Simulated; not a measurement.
# C₃H₁₁InS: single points with varied inputs

How do the results and run time of C₃H₁₁InS respond when the settings are drawn wide?

Method: the settings change from run to run; program: unnamed code, Gaussian basis.

1 further run of the same task is left out (for a known fault of the program). Runs told in other sessions of the task aren't counted.

### Step 1. The geometry

The structure was relaxed beforehand with PBE0-D4 in a triple-zeta def2 set. In takes a core potential in def2 sets; no spin-orbit term is included.

SMILES `[CH3][In-]([CH3])([CH3])[SH2+]`, 16 atoms, charge 0, spin multiplicity 1.

Atoms are counted from 1 here; the program's logs count them from 0.

Bond lengths: C1–In2 2.174 Å, C1–H6 1.093 Å, C1–H7 1.092 Å, C1–H8 1.092 Å, In2–C3 2.167 Å, In2–C4 2.174 Å, In2–S5 2.944 Å, C3–H9 1.092 Å, C3–H10 1.092 Å, C3–H11 1.093 Å, C4–H12 1.092 Å, C4–H13 1.092 Å, C4–H14 1.093 Å, S5–H15 1.343 Å, S5–H16 1.343 Å. Angles: In2–C1–H6 110.2°, In2–C1–H7 111.2°, In2–C1–H8 111.3°, H6–C1–H7 107.5°, H6–C1–H8 107.6°, H7–C1–H8 108.9°, C1–In2–C3 119.9°, C1–In2–C4 118.8°, C1–In2–S5 92.7°, C3–In2–C4 119.9°, C3–In2–S5 96.6°, C4–In2–S5 92.7°, In2–C3–H9 111.1°, In2–C3–H10 111.1°, In2–C3–H11 110.0°, H9–C3–H10 108.8°, H9–C3–H11 107.8°, H10–C3–H11 107.9° and more.

### Step 2. wPBEh/def2-TZVPD

Options: a point charge of 2.00 e beside it.

File in.yaml:

```yaml
crystal:
  periodic: [false, false, false]
  atoms:
    - {symbol: C, position_ang: [-0.772713, 1.301645, -1.562810]}
    - {symbol: In, position_ang: [0.293539, -0.118107, -0.308438]}
    - {symbol: C, position_ang: [2.350136, 0.271090, 0.254513]}
    - {symbol: C, position_ang: [-0.552519, -2.099412, -0.016303]}
    - {symbol: S, position_ang: [-0.936290, 0.924546, 2.154687]}
    - {symbol: H, position_ang: [-0.473131, 1.181493, -2.607131]}
    - {symbol: H, position_ang: [-0.548059, 2.330561, -1.272650]}
    - {symbol: H, position_ang: [-1.852736, 1.146909, -1.508447]}
    - {symbol: H, position_ang: [2.511568, 1.334685, 0.440000]}
    - {symbol: H, position_ang: [2.625258, -0.287407, 1.151180]}
    - {symbol: H, position_ang: [3.023257, -0.034480, -0.550609]}
    - {symbol: H, position_ang: [-1.644473, -2.070117, -0.025835]}
    - {symbol: H, position_ang: [-0.218893, -2.535714, 0.927936]}
    - {symbol: H, position_ang: [-0.232663, -2.768556, -0.819226]}
    - {symbol: H, position_ang: [-1.896787, 1.569773, 1.472909]}
    - {symbol: H, position_ang: [-1.698398, -0.169710, 2.314625]}
basis:
  gaussian: {orbitals: def2-TZVPD, point_charges: [{charge: 2.00, position_ang: [6.191, 0.123, 0.331]}]}
hamiltonian: {xc: {name: wPBEh}}
```

Command:

```bash
$ dft run in.yaml --threads 4 --pin off --events-out ev --progress --plain --max-ram 11315MiB
```

Standard output:

```text
Functional definition: wPBEh
  name "wPBEh"
  cite "Heyd, Scuseria & Ernzerhof, J. Chem. Phys. 118, 8207 (2003) doi:10.1063/1.1564060"
  cite "Krukau, Vydrov, Izmaylov & Scuseria, J. Chem. Phys. 125, 224106 (2006) doi:10.1063/1.2404663"
  cite "Heyd & Scuseria, J. Chem. Phys. 120, 7274 (2004) doi:10.1063/1.1668634"
  cite "Ernzerhof & Perdew, J. Chem. Phys. 109, 3313 (1998) doi:10.1063/1.476928"
  cite "Perdew, Burke & Ernzerhof, Phys. Rev. Lett. 77, 3865 (1996) doi:10.1103/PhysRevLett.77.3865"
  parent pbe
  parameter a = 0.25
  parameter omega = 0.11/bohr
  exchange = wpbe_x - a*pbe_x_sr(omega) + a*exact_x_sr(omega)
  correlation = pbe_c
1911 factors; their error is unknown
274 factors; integrals over basis functions are off by at most 9.5e-7 eV
mean field evaluation 1: about -19256.6529 eV, gradient 1.0e2 eV
mean field evaluation 2: about -18562.8579 eV, gradient 4.2e2 eV
mean field evaluation 4: about -19293.2259 eV, gradient 3.3e1 eV
mean field evaluation 8: about -19296.3669 eV, gradient 4.3e0 eV
mean field evaluation 16: about -19296.5168 eV, gradient 1.6e-1 eV
mean field evaluation 32: about -19296.4887 eV, gradient 2.9e-3 eV
a density is far from that of the atoms, so the factors are made again for it
2419 factors; integrals over basis functions are off by at most 1.0e-3 eV
274 factors; integrals over basis functions are off by at most 9.5e-7 eV
mean field evaluation 64: about -19296.4888 eV, gradient 8.3e-5 eV
mean field -19296.48879888 eV, -709.1328837288 hartree, gradient 2.0e-5 eV, S^2 0.000000; 0 other end points of the search recorded, 0 dependent functions left out
reference -19296.48890942 eV, -709.1328877912 hartree; 33, 33 occupied and 279, 279 virtual orbitals, 2419 factors
Total energy: -19296.48890942 eV, -709.1328877912 hartree
```

Run time: 29 s. Hardware: 4 threads of Arm Neoverse V2, shared host; peak memory 1.6 GiB.

### Step 3. wPBEh/def2-TZVPD

Set apart from the defaults: charge +1, multiplicity 2, the search for lower states set to full.

Changes to in.yaml since step 2:

```diff
@@ -20,3 +20,6 @@
 basis:
-  gaussian: {orbitals: def2-TZVPD, point_charges: [{charge: 2.00, position_ang: [6.191, 0.123, 0.331]}]}
+  gaussian: {orbitals: def2-TZVPD}
+total_charge: 1
+magnetization: {spin_polarized: true, initial_magnetization: 1}
 hamiltonian: {xc: {name: wPBEh}}
+scf: {lower_state_search: full}
```

The command is unchanged.

Standard output:

```text
Functional definition: wPBEh
  name "wPBEh"
  cite "Heyd, Scuseria & Ernzerhof, J. Chem. Phys. 118, 8207 (2003) doi:10.1063/1.1564060"
  cite "Krukau, Vydrov, Izmaylov & Scuseria, J. Chem. Phys. 125, 224106 (2006) doi:10.1063/1.2404663"
  cite "Heyd & Scuseria, J. Chem. Phys. 120, 7274 (2004) doi:10.1063/1.1668634"
  cite "Ernzerhof & Perdew, J. Chem. Phys. 109, 3313 (1998) doi:10.1063/1.476928"
  cite "Perdew, Burke & Ernzerhof, Phys. Rev. Lett. 77, 3865 (1996) doi:10.1103/PhysRevLett.77.3865"
  parent pbe
  parameter a = 0.25
  parameter omega = 0.11/bohr
  exchange = wpbe_x - a*pbe_x_sr(omega) + a*exact_x_sr(omega)
  correlation = pbe_c
1911 factors; their error is unknown
274 factors; integrals over basis functions are off by at most 9.5e-7 eV
mean field evaluation 1: about -19255.5488 eV, gradient 7.7e1 eV
mean field evaluation 2: about -19145.3192 eV, gradient 1.2e2 eV
mean field evaluation 4: about -19284.0965 eV, gradient 1.7e1 eV
mean field evaluation 8: about -19285.5352 eV, gradient 1.7e0 eV
mean field evaluation 16: about -19285.5950 eV, gradient 3.5e-2 eV
mean field evaluation 32: about -19285.5950 eV, gradient 3.3e-4 eV
mean field evaluation 64: about -19285.5891 eV, gradient 4.9e-2 eV
mean field evaluation 96: about -19238.4010 eV, gradient 5.6e1 eV
mean field evaluation 128: about -19285.4710 eV, gradient 3.4e0 eV
mean field evaluation 160: about -19285.5274 eV, gradient 7.2e-1 eV
mean field evaluation 192: about -18013.6394 eV, gradient 4.0e2 eV
mean field evaluation 224: about -19285.5950 eV, gradient 1.3e-4 eV
mean field -19285.59496320 eV, -708.7325426518 hartree, gradient 2.2e-6 eV, S^2 0.760142; 7 other end points of the search recorded, 0 dependent functions left out
reference -19285.59502975 eV, -708.7325450976 hartree; 33, 32 occupied and 279, 280 virtual orbitals, 1911 factors
Total energy: -19285.59502975 eV, -708.7325450976 hartree
```

It took 3.3 min on 4 threads of Arm Neoverse V2, shared host; peak memory 2.5 GiB.

⟨S²⟩ 0.760.

### Step 4. BHLYP/def2-SVPD

This run has atoms shaken by 0.03 Å.

File in.yaml:

```yaml
crystal:
  periodic: [false, false, false]
  atoms:
    - {symbol: C, position_ang: [-0.823054, 1.318818, -1.540919]}
    - {symbol: In, position_ang: [0.249863, -0.095319, -0.302080]}
    - {symbol: C, position_ang: [2.344677, 0.337218, 0.233637]}
    - {symbol: C, position_ang: [-0.526548, -2.131586, -0.048674]}
    - {symbol: S, position_ang: [-0.976712, 0.902584, 2.153039]}
    - {symbol: H, position_ang: [-0.493999, 1.150410, -2.617055]}
    - {symbol: H, position_ang: [-0.529411, 2.349290, -1.273052]}
    - {symbol: H, position_ang: [-1.885489, 1.117123, -1.522637]}
    - {symbol: H, position_ang: [2.490310, 1.391069, 0.475251]}
    - {symbol: H, position_ang: [2.604561, -0.293261, 1.104339]}
    - {symbol: H, position_ang: [3.040743, -0.050484, -0.506223]}
    - {symbol: H, position_ang: [-1.621026, -2.068192, 0.003125]}
    - {symbol: H, position_ang: [-0.246982, -2.512896, 0.932849]}
    - {symbol: H, position_ang: [-0.197956, -2.820304, -0.791769]}
    - {symbol: H, position_ang: [-1.893390, 1.572893, 1.461707]}
    - {symbol: H, position_ang: [-1.734976, -0.173959, 2.345244]}
basis:
  gaussian: {orbitals: def2-SVPD}
hamiltonian: {xc: {name: BHLYP}}
```

The command is unchanged.

Standard output:

```text
Functional definition: BHLYP
  name "BHLYP"
  cite "Becke, J. Chem. Phys. 98, 1372 (1993) doi:10.1063/1.464304"
  cite "Becke, Phys. Rev. A 38, 3098 (1988) doi:10.1103/PhysRevA.38.3098"
  cite "Lee, Yang & Parr, Phys. Rev. B 37, 785 (1988) doi:10.1103/PhysRevB.37.785"
  parameter a = 0.5
  exchange = (1 - a)*b88_x + a*exact_x
  correlation = lyp_c
2046 factors; their error is unknown
mean field evaluation 1: about -19279.3637 eV, gradient 6.2e1 eV
mean field evaluation 2: about -19281.2783 eV, gradient 5.4e1 eV
mean field evaluation 4: about -19288.8928 eV, gradient 7.4e-1 eV
mean field evaluation 8: about -19289.1940 eV, gradient 2.8e-1 eV
mean field evaluation 16: about -19289.1941 eV, gradient 5.5e-5 eV
mean field -19289.19414357 eV, -708.8648100907 hartree, gradient 5.5e-5 eV, S^2 0.000000; 0 other end points of the search recorded, 0 dependent functions left out
reference -19289.19440692 eV, -708.8648197686 hartree; 33, 33 occupied and 174, 174 virtual orbitals, 2046 factors
Total energy: -19289.19440692 eV, -708.8648197686 hartree
```

Wall time 3.4 s (4 threads of Arm Neoverse V2, shared host).

### Step 5. wPBEh/ANO-RCC-VTZP

File in.yaml:

```yaml
crystal:
  periodic: [false, false, false]
  atoms:
    - {symbol: C, position_ang: [-0.772713, 1.301645, -1.562810]}
    - {symbol: In, position_ang: [0.293539, -0.118107, -0.308438]}
    - {symbol: C, position_ang: [2.350136, 0.271090, 0.254513]}
    - {symbol: C, position_ang: [-0.552519, -2.099412, -0.016303]}
    - {symbol: S, position_ang: [-0.936290, 0.924546, 2.154687]}
    - {symbol: H, position_ang: [-0.473131, 1.181493, -2.607131]}
    - {symbol: H, position_ang: [-0.548059, 2.330561, -1.272650]}
    - {symbol: H, position_ang: [-1.852736, 1.146909, -1.508447]}
    - {symbol: H, position_ang: [2.511568, 1.334685, 0.440000]}
    - {symbol: H, position_ang: [2.625258, -0.287407, 1.151180]}
    - {symbol: H, position_ang: [3.023257, -0.034480, -0.550609]}
    - {symbol: H, position_ang: [-1.644473, -2.070117, -0.025835]}
    - {symbol: H, position_ang: [-0.218893, -2.535714, 0.927936]}
    - {symbol: H, position_ang: [-0.232663, -2.768556, -0.819226]}
    - {symbol: H, position_ang: [-1.896787, 1.569773, 1.472909]}
    - {symbol: H, position_ang: [-1.698398, -0.169710, 2.314625]}
basis:
  gaussian: {orbitals: ANO-RCC-VTZP}
hamiltonian: {xc: {name: wPBEh}}
output: {forces: true}
```

Same command.

Standard output:

```text
Functional definition: wPBEh
  name "wPBEh"
  cite "Heyd, Scuseria & Ernzerhof, J. Chem. Phys. 118, 8207 (2003) doi:10.1063/1.1564060"
  cite "Krukau, Vydrov, Izmaylov & Scuseria, J. Chem. Phys. 125, 224106 (2006) doi:10.1063/1.2404663"
  cite "Heyd & Scuseria, J. Chem. Phys. 120, 7274 (2004) doi:10.1063/1.1668634"
  cite "Ernzerhof & Perdew, J. Chem. Phys. 109, 3313 (1998) doi:10.1063/1.476928"
  cite "Perdew, Burke & Ernzerhof, Phys. Rev. Lett. 77, 3865 (1996) doi:10.1103/PhysRevLett.77.3865"
  parent pbe
  parameter a = 0.25
  parameter omega = 0.11/bohr
  exchange = wpbe_x - a*pbe_x_sr(omega) + a*exact_x_sr(omega)
  correlation = pbe_c
2455 factors; their error is unknown
188 factors; integrals over basis functions are off by at most 7.8e-7 eV
mean field evaluation 1: about -174148.8835 eV, gradient 9.2e1 eV
mean field evaluation 2: about -174134.4570 eV, gradient 1.1e2 eV
mean field evaluation 4: about -174168.4690 eV, gradient 4.8e0 eV
mean field evaluation 8: about -174168.5052 eV, gradient 9.6e-2 eV
mean field evaluation 16: about -174168.6760 eV, gradient 8.7e-5 eV
mean field -174168.67600994 eV, -6400.5807875966 hartree, gradient 2.4e-5 eV, S^2 0.000000; 0 other end points of the search recorded, 0 dependent functions left out
the calculation of the forces begins
reference -174168.67610853 eV, -6400.5807912195 hartree; 47, 47 occupied and 299, 299 virtual orbitals, 2455 factors
Total energy: -174168.67610853 eV, -6400.5807912195 hartree
Relativity: scalar
Atom 0 at    -0.772713     1.301645    -1.562810 Å, force    -0.049071     0.071782    -0.072440 eV/Å
Atom 1 at     0.293539    -0.118107    -0.308438 Å, force    -0.003486    -0.005483    -0.009904 eV/Å
Atom 2 at     2.350136     0.271090     0.254513 Å, force     0.108925     0.020898     0.028869 eV/Å
Atom 3 at    -0.552519    -2.099412    -0.016303 Å, force    -0.037967    -0.105434     0.007388 eV/Å
Atom 4 at    -0.936290     0.924546     2.154687 Å, force    -0.000758     0.021385     0.045049 eV/Å
Atom 5 at    -0.473131     1.181493    -2.607131 Å, force    -0.011347     0.004672     0.037639 eV/Å
Atom 6 at    -0.548059     2.330561    -1.272650 Å, force    -0.009121    -0.038563    -0.014376 eV/Å
Atom 7 at    -1.852736     1.146909    -1.508447 Å, force     0.041998     0.006614    -0.003752 eV/Å
Atom 8 at     2.511568     1.334685     0.440000 Å, force    -0.002548    -0.041089    -0.008301 eV/Å
Atom 9 at     2.625258    -0.287407     1.151180 Å, force    -0.007191     0.021061    -0.035309 eV/Å
Atom 10 at     3.023257    -0.034480    -0.550609 Å, force    -0.025117     0.010650     0.029137 eV/Å
Atom 11 at    -1.644473    -2.070117    -0.025835 Å, force     0.041368    -0.002166    -0.000224 eV/Å
Atom 12 at    -0.218893    -2.535714     0.927936 Å, force    -0.012388     0.013308    -0.036195 eV/Å
Atom 13 at    -0.232663    -2.768556    -0.819226 Å, force    -0.010853     0.023118     0.028443 eV/Å
Atom 14 at    -1.896787     1.569773     1.472909 Å, force    -0.010658    -0.007166     0.005292 eV/Å
Atom 15 at    -1.698398    -0.169710     2.314625 Å, force    -0.011786     0.006412    -0.001316 eV/Å
Dipole moment:    -0.343964     0.092775     0.276270 e Å
```

It took 34 s on 4 threads of Arm Neoverse V2, shared host; peak memory 2.5 GiB.

Largest force 0.115 eV/Å, dipole 2.17 D.

### Step 6. r2SCAN50/def2-TZVPP

Options: charge +1, multiplicity 2, D3(BJ) dispersion.

Changes to in.yaml since step 5:

```diff
@@ -20,4 +20,6 @@
 basis:
-  gaussian: {orbitals: ANO-RCC-VTZP}
-hamiltonian: {xc: {name: wPBEh}}
+  gaussian: {orbitals: def2-TZVPP}
+total_charge: 1
+magnetization: {spin_polarized: true, initial_magnetization: 1}
+hamiltonian: {xc: {name: r2SCAN50}, dispersion: d3bj}
 output: {forces: true}
```

Launched as before.

Standard output:

```text
Warning: the engine holds no damping parameters fitted to this dispersion correction and functional, so the run takes those fitted to r2scan50 beside the three-body term, which d3bj leaves out (hamiltonian.dispersion, under Limitations)
Functional definition: r2SCAN50
  name "r2SCAN50"
  cite "Bursch, Neugebauer, Ehlert & Grimme, J. Chem. Phys. 156, 134105 (2022) doi:10.1063/5.0086040"
  cite "Furness, Kaplan, Ning, Perdew & Sun, J. Phys. Chem. Lett. 11, 8208 (2020) doi:10.1021/acs.jpclett.0c02405"
  cite "Furness, Kaplan, Ning, Perdew & Sun, J. Phys. Chem. Lett. 11, 9248 (2020) doi:10.1021/acs.jpclett.0c03077"
  parent r2scan
  parameter a = 0.5
  parameter k0 = 0.174
  parameter k1 = 0.065
  parameter a1 = 4.9479
  exchange = (1 - a)*r2scan_x(k0 = k0, k1 = k1, a1 = a1) + a*exact_x
  correlation = r2scan_c
2172 factors; their error is unknown
mean field evaluation 1: about -19271.1779 eV, gradient 5.8e1 eV
mean field evaluation 2: about -19263.4747 eV, gradient 6.5e1 eV
mean field evaluation 4: about -19287.8633 eV, gradient 1.4e1 eV
mean field evaluation 8: about -19289.2574 eV, gradient 1.1e0 eV
mean field evaluation 16: about -19289.3890 eV, gradient 3.5e-2 eV
mean field evaluation 32: about -19289.3962 eV, gradient 3.2e-4 eV
mean field -19289.39624531 eV, -708.8722371926 hartree, gradient 1.5e-7 eV, S^2 0.801912; 2 other end points of the search recorded, 0 dependent functions left out
the calculation of the forces begins
reference -19289.39625510 eV, -708.8722375525 hartree; 33, 32 occupied and 306, 307 virtual orbitals, 2172 factors
Total energy: -19289.54130868 eV, -708.8775681732 hartree
Atom 0 at    -0.772713     1.301645    -1.562810 Å, force     0.327617    -0.093131    -0.100926 eV/Å
Atom 1 at     0.293539    -0.118107    -0.308438 Å, force    -1.961681     1.797563    -0.815251 eV/Å
Atom 2 at     2.350136     0.271090     0.254513 Å, force     2.968588    -0.347587     0.942155 eV/Å
Atom 3 at    -0.552519    -2.099412    -0.016303 Å, force    -0.012298    -2.607709     0.630541 eV/Å
Atom 4 at    -0.936290     0.924546     2.154687 Å, force    -0.282285    -0.267594    -0.405312 eV/Å
Atom 5 at    -0.473131     1.181493    -2.607131 Å, force    -0.090974     0.025459     0.360192 eV/Å
Atom 6 at    -0.548059     2.330561    -1.272650 Å, force    -0.074641    -0.350227    -0.032550 eV/Å
Atom 7 at    -1.852736     1.146909    -1.508447 Å, force     0.355765    -0.026495     0.096061 eV/Å
Atom 8 at     2.511568     1.334685     0.440000 Å, force    -1.003257    -0.117223    -0.213303 eV/Å
Atom 9 at     2.625258    -0.287407     1.151180 Å, force    -0.498774     0.025868    -0.308211 eV/Å
Atom 10 at     3.023257    -0.034480    -0.550609 Å, force    -0.720326    -0.133027    -0.065502 eV/Å
Atom 11 at    -1.644473    -2.070117    -0.025835 Å, force     0.351902     0.911007    -0.092910 eV/Å
Atom 12 at    -0.218893    -2.535714     0.927936 Å, force     0.050176     0.418690    -0.301592 eV/Å
Atom 13 at    -0.232663    -2.768556    -0.819226 Å, force     0.204187     0.600395     0.079766 eV/Å
Atom 14 at    -1.896787     1.569773     1.472909 Å, force     0.222672    -0.090185     0.162335 eV/Å
Atom 15 at    -1.698398    -0.169710     2.314625 Å, force     0.163329     0.254197     0.064507 eV/Å
Dipole moment:     0.104059    -0.330025     0.208681 e Å
```

It took 2.3 min on 4 threads of Arm Neoverse V2, shared host; peak memory 2.5 GiB.

Largest force 3.134 eV/Å, ⟨S²⟩ 0.802.

### Step 7. CCSD/def2-mTZVP

Set apart from the defaults: 1 DIIS vectors, high accuracy.

Changes to in.yaml since step 6:

```diff
@@ -20,6 +20,5 @@
 basis:
-  gaussian: {orbitals: def2-TZVPP}
-total_charge: 1
-magnetization: {spin_polarized: true, initial_magnetization: 1}
-hamiltonian: {xc: {name: r2SCAN50}, dispersion: d3bj}
-output: {forces: true}
+  gaussian: {orbitals: def2-mTZVP}
+hamiltonian: {xc: {name: HF}}
+correlation: {method: ccsd, diis_vectors: 1}
+accuracy: high
```

Same command.

Standard output:

```text
Functional definition: HF
  name "HF"
  cite "Fock, Z. Phys. 61, 126 (1930) doi:10.1007/BF01340294"
  parent pbe
  exchange = exact_x
  correlation = 0
3223 factors; integrals over basis functions are off by at most 1.5e-8 eV
mean field evaluation 1: about -19225.8746 eV, gradient 4.5e1 eV
mean field evaluation 2: about -19226.0556 eV, gradient 4.5e1 eV
mean field evaluation 4: about -19231.5115 eV, gradient 3.4e0 eV
mean field evaluation 8: about -19231.5734 eV, gradient 2.2e-1 eV
mean field evaluation 16: about -19231.5736 eV, gradient 1.4e-8 eV
mean field -19231.57363107 eV, -706.7472953130 hartree, gradient 1.4e-8 eV, S^2 0.000000; 0 other end points of the search recorded, 0 dependent functions left out
12 core orbitals not correlated: weight in the atoms' cores, before any rotation towards them, 1.000 or more for the frozen orbitals, at most 0.000 for the correlated occupied ones
reference -19231.57363107 eV, -706.7472953130 hartree; 21, 21 occupied and 115, 115 virtual orbitals, 3223 factors
second order -18.48652345 eV of doubles, -0.00000000 eV of singles
cycle   1  -19.67199631 eV  change    -1.2e0 eV  update   1.1e-1
cycle   2  -20.33399801 eV  change   -6.6e-1 eV  update   3.3e-2
cycle   3  -20.40126409 eV  change   -6.7e-2 eV  update   1.1e-2
cycle   4  -20.42939017 eV  change   -2.8e-2 eV  update   3.4e-3
cycle   5  -20.42848567 eV  change    9.0e-4 eV  update   1.6e-3
cycle   6  -20.43196032 eV  change   -3.5e-3 eV  update   7.1e-4
cycle   7  -20.43247763 eV  change   -5.2e-4 eV  update   3.5e-4
cycle   8  -20.43300234 eV  change   -5.2e-4 eV  update   1.5e-4
cycle   9  -20.43305303 eV  change   -5.1e-5 eV  update   7.7e-5
cycle  10  -20.43314521 eV  change   -9.2e-5 eV  update   4.0e-5
cycle  11  -20.43317365 eV  change   -2.8e-5 eV  update   2.2e-5
cycle  12  -20.43319056 eV  change   -1.7e-5 eV  update   1.1e-5
cycle  13  -20.43319432 eV  change   -3.8e-6 eV  update   5.9e-6
cycle  14  -20.43319824 eV  change   -3.9e-6 eV  update   3.2e-6
cycle  15  -20.43319998 eV  change   -1.7e-6 eV  update   1.8e-6
cycle  16  -20.43320091 eV  change   -9.3e-7 eV  update   9.5e-7
cycle  17  -20.43320115 eV  change   -2.4e-7 eV  update   5.3e-7
cycle  18  -20.43320138 eV  change   -2.3e-7 eV  update   3.0e-7
cycle  19  -20.43320154 eV  change   -1.6e-7 eV  update   1.7e-7
cycle  20  -20.43320158 eV  change   -4.3e-8 eV  update   9.8e-8
cycle  21  -20.43320160 eV  change   -1.8e-8 eV  update   5.9e-8
cycle  22  -20.43320161 eV  change   -1.3e-8 eV  update   3.9e-8
cycle  23  -20.43320161 eV  change   -4.4e-9 eV  update   2.9e-8
cycle  24  -20.43320190 eV  change   -2.8e-7 eV  update   1.4e-7
cycle  25  -20.43320191 eV  change   -1.1e-8 eV  update   3.0e-8
cycle  26  -20.43320192 eV  change   -1.3e-8 eV  update   8.3e-9
cycle  27  -20.43320192 eV  change  -3.3e-10 eV  update   3.3e-9
Total energy: -19252.00683299 eV, -707.4982016334 hartree
```

Wall time 48 s (4 threads of Arm Neoverse V2, shared host); peak memory 2.3 GiB.

T1 0.011.

[end of part 1 of 2]
